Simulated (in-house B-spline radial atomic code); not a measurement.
# Dy³²⁺: excited configurations

Wanted: excitation energies of Dy³²⁺ as differences of total energies (ΔSCF).

The numbers are computed with in-house B-spline radial atomic code version 1 (Dirac-Hartree-Fock, average of configuration, Fermi nucleus, basis-set limit), except any that are marked as measured or tabulated.

## 1. Starting point

```
element       : dysprosium (Z = 66)
charge        : +32
electrons     : 34
configuration : [Ar] 3d10 4s2 4p4
Hamiltonian   : Dirac-Coulomb
nucleus       : Fermi, rms radius 5.222 fm
```

Outer shells as boxes (Hund's rule):

[Ar] 3d10 4s2 4p4
```
[Ar] core
3d [↑↓][↑↓][↑↓][↑↓][↑↓]
4s [↑↓]
4p [↑↓][↑ ][↑ ]
```

The boxes draw the filling by Hund's rule, which heavy ions in jj coupling don't follow; these runs average over all states of the configuration.

The run's settings:

```ini
Z = 66
electrons = 34.0
configuration = [Ar] 3d10 4s2 4p4
hamiltonian = dirac
method = hf
spin_polarised = False
nucleus = fermi
rms_radius = 5.2218
mass_number = 164
atomic_mass = 163.929180819
speed_of_light = 137.035999084
```

The reference is known from an earlier run: -11609.750864 hartree in all. Up to eight levels, counted from the top:

```
orbital  occupation  energy (eV)  <r> (bohr)
  3s1/2           2     -3271.05      0.2304
  3p1/2           2     -3069.31      0.2204
  3p3/2           4     -2894.37      0.2328
  3d3/2           4     -2557.18      0.2055
  3d5/2           6     -2519.19      0.2093
  4s1/2           2     -1461.68      0.4761
  4p1/2     1.33333     -1377.13      0.4757
  4p3/2     2.66667     -1325.37      0.4942
```

## 2. Configuration [Ar] 3d9 4s2 4p4 5d1

Changes to the settings of step 1:

```diff
@@ -2,3 +2,3 @@
 electrons = 34.0
-configuration = [Ar] 3d10 4s2 4p4
+configuration = [Ar] 3d9 4s2 4p4 5d1
 hamiltonian = dirac
```

Results of the run (chosen fields of its result record, rounded):

```text
{
  "status": "converged",
  "iterations": 8,
  "energy [hartree]": {"total": -11543.0249614, "kinetic": 12716.8146652, "nuclear": -26769.3177371, "coulomb": 2715.74379077, "exact_exchange": -206.265680318},
  "breit [hartree]": {"gaunt": 12.57364, "retardation": -1.305669, "frequency_dependence": -0.18503},
  "qed [hartree]": {"self_energy": 9.118854, "uehling": -1.516561, "wichmann_kroll": 0.05035315},
  "recoil [hartree]": 0.02560387,
  "total_with_corrections [hartree]": -11524.2637683,
  "orbitals [hartree, bohr; first row names the columns]": [
    ["name", "occ", "eps", "<r>"],
    ["1s1/2", 2.0, -2037.5388, 0.021115],
    ["2s1/2", 2.0, -384.20371, 0.088986],
    ["2p1/2", 2.0, -367.11281, 0.074323],
    ["2p3/2", 4.0, -337.55397, 0.081294],
    ["3s1/2", 2.0, -122.36039, 0.2293],
    ["3p1/2", 2.0, -114.9774, 0.21921],
    ["3p3/2", 4.0, -108.46836, 0.23143],
    ["3d3/2", 3.6, -96.424292, 0.20371],
    ["3d5/2", 5.4, -95.005263, 0.20752],
    ["4s1/2", 2.0, -54.723778, 0.47115],
    ["4p1/2", 1.3333, -51.624792, 0.47003],
    ["4p3/2", 2.6667, -49.666569, 0.48822],
    ["5d3/2", 0.4, -26.297053, 0.85982],
    ["5d5/2", 0.6, -26.119903, 0.86622]
  ],
  "sum_r [bohr^k]": {"-1": 405.6104, "1": 8.105316, "2": 3.382643},
  "energy_minus_base [hartree]": 66.7259029,
  "energy_minus_base_with_corrections [hartree]": 66.6699492
}
```

It took 0.69 s on 1 thread, shared host.

energy_minus_base is the energy less that of the reference run.

Radial density 4πr²n(r) and radial functions P(r) = rR(r):

```
r (bohr)      4πr²n   3d5/2    4p3/2    5d5/2
 0.00177      11.71  0.0001   0.0066   0.0000
 0.00262      20.82  0.0002   0.0137   0.0001
 0.00387      34.99  0.0007   0.0279   0.0003
 0.00573      54.50  0.0022   0.0562   0.0009
 0.00848      75.68  0.0067   0.1096   0.0028
  0.0125      89.61  0.0193   0.2030   0.0082
  0.0186      88.15  0.0551   0.3553   0.0234
  0.0275      80.20  0.1459   0.5518   0.0616
  0.0407      92.48  0.3567   0.7127   0.1488
  0.0602      115.5  0.7742   0.6362   0.3144
  0.0891      98.11  1.4259   0.0929   0.5412
   0.132      82.64  2.0865  -0.7592   0.6513
   0.195      95.16  2.2153  -0.9720   0.2959
   0.289      47.18  1.5055   0.2523  -0.5504
   0.427      23.17  0.5477   1.6232  -0.7936
   0.632      9.261  0.0802   1.2643   0.4940
   0.935      2.115  0.0032   0.2869   1.3113
    1.38     0.2379  0.0000   0.0142   0.4924
    2.05  0.0008716  0.0000   0.0001   0.0302
    3.03  3.155e-08  0.0000   0.0000   0.0002
```

On the record's full grid the radial density has clear maxima near r = 0.015, 0.060, 0.20 bohr.

## 3. Run with [Ne] 3s2 3p5 3d10 4s2 4p4 4f1

Changes to the settings of step 2:

```diff
@@ -2,3 +2,3 @@
 electrons = 34.0
-configuration = [Ar] 3d9 4s2 4p4 5d1
+configuration = [Ne] 3s2 3p5 3d10 4s2 4p4 4f1
 hamiltonian = dirac
```

Main fields:

```text
{
  "status": "converged",
  "iterations": 8,
  "energy [hartree]": {"total": -11539.8554607, "kinetic": 12705.5225263, "nuclear": -26787.3104488, "coulomb": 2747.89247159, "exact_exchange": -205.960009774},
  "breit [hartree]": {"gaunt": 12.47091, "retardation": -1.290231, "frequency_dependence": -0.1803098},
  "qed [hartree]": {"self_energy": 9.10679, "uehling": -1.516016, "wichmann_kroll": 0.05033056},
  "recoil [hartree]": 0.02551294,
  "total_with_corrections [hartree]": -11521.1884766,
  "orbitals [hartree, bohr; first row names the columns]": [
    ["name", "occ", "eps", "<r>"],
    ["1s1/2", 2.0, -2037.0488, 0.021112],
    ["2s1/2", 2.0, -383.09276, 0.088965],
    ["2p1/2", 2.0, -366.05688, 0.074371],
    ["2p3/2", 4.0, -336.46392, 0.081361],
    ["3s1/2", 2.0, -121.08856, 0.22964],
    ["3p1/2", 1.6667, -114.00053, 0.21888],
    ["3p3/2", 3.3333, -107.52216, 0.23105],
    ["3d3/2", 4.0, -95.21726, 0.20419],
    ["3d5/2", 6.0, -93.807345, 0.20801],
    ["4s1/2", 2.0, -54.078545, 0.47359],
    ["4p1/2", 1.3333, -50.976288, 0.47345],
    ["4p3/2", 2.6667, -49.045757, 0.49194],
    ["4f5/2", 0.42857, -38.511694, 0.45462],
    ["4f7/2", 0.57143, -38.417529, 0.4566]
  ],
  "sum_r [bohr^k]": {"-1": 405.883, "1": 7.699441, "2": 2.785897},
  "energy_minus_base [hartree]": 69.8954037,
  "energy_minus_base_with_corrections [hartree]": 69.7452409
}
```

Wall time 0.76 s (1 thread, shared host).

## 4. [Ne] 3s2 3p5 3d10 4s2 4p4 7f1

Changes to the settings of step 3:

```diff
@@ -2,3 +2,3 @@
 electrons = 34.0
-configuration = [Ne] 3s2 3p5 3d10 4s2 4p4 4f1
+configuration = [Ne] 3s2 3p5 3d10 4s2 4p4 7f1
 hamiltonian = dirac
```

Main fields:

```text
{
  "status": "converged",
  "iterations": 8,
  "energy [hartree]": {"total": -11513.2434561, "kinetic": 12679.3432238, "nuclear": -26684.9282832, "coulomb": 2697.55431087, "exact_exchange": -205.212707565},
  "breit [hartree]": {"gaunt": 12.4681, "retardation": -1.288956, "frequency_dependence": -0.1804379},
  "qed [hartree]": {"self_energy": 9.108543, "uehling": -1.516239, "wichmann_kroll": 0.05033796},
  "recoil [hartree]": 0.02552543,
  "total_with_corrections [hartree]": -11494.5765853,
  "orbitals [hartree, bohr; first row names the columns]": [
    ["name", "occ", "eps", "<r>"],
    ["1s1/2", 2.0, -2038.6161, 0.021112],
    ["2s1/2", 2.0, -384.69872, 0.088968],
    ["2p1/2", 2.0, -367.65539, 0.074375],
    ["2p3/2", 4.0, -338.06598, 0.081364],
    ["3s1/2", 2.0, -122.65902, 0.22945],
    ["3p1/2", 1.6667, -115.57333, 0.21867],
    ["3p3/2", 3.3333, -109.08273, 0.23079],
    ["3d3/2", 4.0, -96.790179, 0.20392],
    ["3d5/2", 6.0, -95.377941, 0.20772],
    ["4s1/2", 2.0, -55.260509, 0.47088],
    ["4p1/2", 1.3333, -52.152724, 0.4704],
    ["4p3/2", 2.6667, -50.190595, 0.48858],
    ["7f5/2", 0.42857, -11.82973, 1.9095],
    ["7f7/2", 0.57143, -11.812946, 1.9126]
  ],
  "sum_r [bohr^k]": {"-1": 404.3318, "1": 9.132097, "2": 6.660007},
  "energy_minus_base [hartree]": 96.5074083,
  "energy_minus_base_with_corrections [hartree]": 96.3571322
}
```

It took 0.86 s on 1 thread, shared host.

## 5. Configuration [Ne] 3s2 3p5 3d10 4s2 4p4 5s1

Changes to the settings of step 4:

```diff
@@ -2,3 +2,3 @@
 electrons = 34.0
-configuration = [Ne] 3s2 3p5 3d10 4s2 4p4 7f1
+configuration = [Ne] 3s2 3p5 3d10 4s2 4p4 5s1
 hamiltonian = dirac
```

Main fields:

```text
{
  "status": "converged",
  "iterations": 8,
  "energy [hartree]": {"total": -11532.1302671, "kinetic": 12700.8406504, "nuclear": -26749.4171413, "coulomb": 2722.00594065, "exact_exchange": -205.559716835},
  "breit [hartree]": {"gaunt": 12.48502, "retardation": -1.290966, "frequency_dependence": -0.1802164},
  "qed [hartree]": {"self_energy": 9.122985, "uehling": -1.518496, "wichmann_kroll": 0.0504112},
  "recoil [hartree]": 0.02557263,
  "total_with_corrections [hartree]": -11513.435953,
  "orbitals [hartree, bohr; first row names the columns]": [
    ["name", "occ", "eps", "<r>"],
    ["1s1/2", 2.0, -2037.7438, 0.021112],
    ["2s1/2", 2.0, -383.91535, 0.08897],
    ["2p1/2", 2.0, -366.84651, 0.074381],
    ["2p3/2", 4.0, -337.26355, 0.081372],
    ["3s1/2", 2.0, -121.95785, 0.22947],
    ["3p1/2", 1.6667, -114.85121, 0.21874],
    ["3p3/2", 3.3333, -108.36538, 0.23087],
    ["3d3/2", 4.0, -96.057003, 0.20401],
    ["3d5/2", 6.0, -94.64648, 0.20782],
    ["4s1/2", 2.0, -54.668008, 0.47129],
    ["4p1/2", 1.3333, -51.531944, 0.47112],
    ["4p3/2", 2.6667, -49.576702, 0.48948],
    ["5s1/2", 1.0, -30.709545, 0.81477]
  ],
  "sum_r [bohr^k]": {"-1": 405.3089, "1": 8.041223, "2": 3.274707},
  "energy_minus_base [hartree]": 77.6205973,
  "energy_minus_base_with_corrections [hartree]": 77.4977644
}
```

Run time: 0.59 s. Hardware: 1 thread, shared host.

## 6. Configuration [Ar] 3d9 4s2 4p4 5f1

Changes to the settings of step 5:

```diff
@@ -2,3 +2,3 @@
 electrons = 34.0
-configuration = [Ne] 3s2 3p5 3d10 4s2 4p4 5s1
+configuration = [Ar] 3d9 4s2 4p4 5f1
 hamiltonian = dirac
```

Main fields:

```text
{
  "status": "converged",
  "iterations": 8,
  "energy [hartree]": {"total": -11540.6175278, "kinetic": 12714.2086181, "nuclear": -26764.1406644, "coulomb": 2715.5758473, "exact_exchange": -206.261328836},
  "breit [hartree]": {"gaunt": 12.56553, "retardation": -1.304319, "frequency_dependence": -0.1850239},
  "qed [hartree]": {"self_energy": 9.118878, "uehling": -1.516591, "wichmann_kroll": 0.05035414},
  "recoil [hartree]": 0.02561557,
  "total_with_corrections [hartree]": -11521.8630841,
  "orbitals [hartree, bohr; first row names the columns]": [
    ["name", "occ", "eps", "<r>"],
    ["1s1/2", 2.0, -2037.6189, 0.021115],
    ["2s1/2", 2.0, -384.24696, 0.088979],
    ["2p1/2", 2.0, -367.16553, 0.074316],
    ["2p3/2", 4.0, -337.60167, 0.081286],
    ["3s1/2", 2.0, -122.33853, 0.22928],
    ["3p1/2", 2.0, -114.95954, 0.21919],
    ["3p3/2", 4.0, -108.44873, 0.2314],
    ["3d3/2", 3.6, -96.411397, 0.2037],
    ["3d5/2", 5.4, -94.99122, 0.2075],
    ["4s1/2", 2.0, -54.706664, 0.47125],
    ["4p1/2", 1.3333, -51.607281, 0.47015],
    ["4p3/2", 2.6667, -49.650887, 0.48834],
    ["5f5/2", 0.42857, -23.809777, 0.85496],
    ["5f7/2", 0.57143, -23.763771, 0.8572]
  ],
  "sum_r [bohr^k]": {"-1": 405.532, "1": 8.098177, "2": 3.375735},
  "energy_minus_base [hartree]": 69.1333365,
  "energy_minus_base_with_corrections [hartree]": 69.0706334
}
```

It took 0.77 s on 1 thread, shared host.

## 7. The excitation energies

| net move | configuration | energy above the reference (eV) | with Breit, QED, recoil (eV) | largest <r> (bohr) |
| --- | --- | --- | --- | --- |
| 3d → 5d | [Ar] 3d9 4s2 4p4 5d1 | 1815.70 | 1814.18 | 0.866 |
| 3d → 5f | [Ar] 3d9 4s2 4p4 5f1 | 1881.21 | 1879.51 | 0.857 |
| 3p → 4f | [Ne] 3s2 3p5 3d10 4s2 4p4 4f1 | 1901.95 | 1897.86 | 0.492 |
| 3p → 5s | [Ne] 3s2 3p5 3d10 4s2 4p4 5s1 | 2112.16 | 2108.82 | 0.815 |
| 3p → 7f | [Ne] 3s2 3p5 3d10 4s2 4p4 7f1 | 2626.10 | 2622.01 | 1.91 |

Quantum defects of the promoted electron, δ = n − ζ/√(−2ε) with ζ = 33 and ε its orbital energy in hartree:

| promotion | δ |
| --- | --- |
| 3d → 5d | 0.440 |
| 3d → 5f | 0.215 |
| 3p → 5s | 0.789 |
| 3p → 7f | 0.213 |

What this shows: The lowest of them is 3d → 5d at 1815.70 eV and the highest 3p → 7f at 2626.10 eV. Koopmans' estimate of the ionisation threshold is 1325.37 eV; 5 configurations exceed it by over 2 % and could autoionise. Two partly filled shells share a symmetry and can mix in the average, which may lower the energy, for: 3d → 5d; 3p → 4f; 3p → 5s; 3p → 7f. These are averages over configurations, without correlation, not spectroscopic levels.
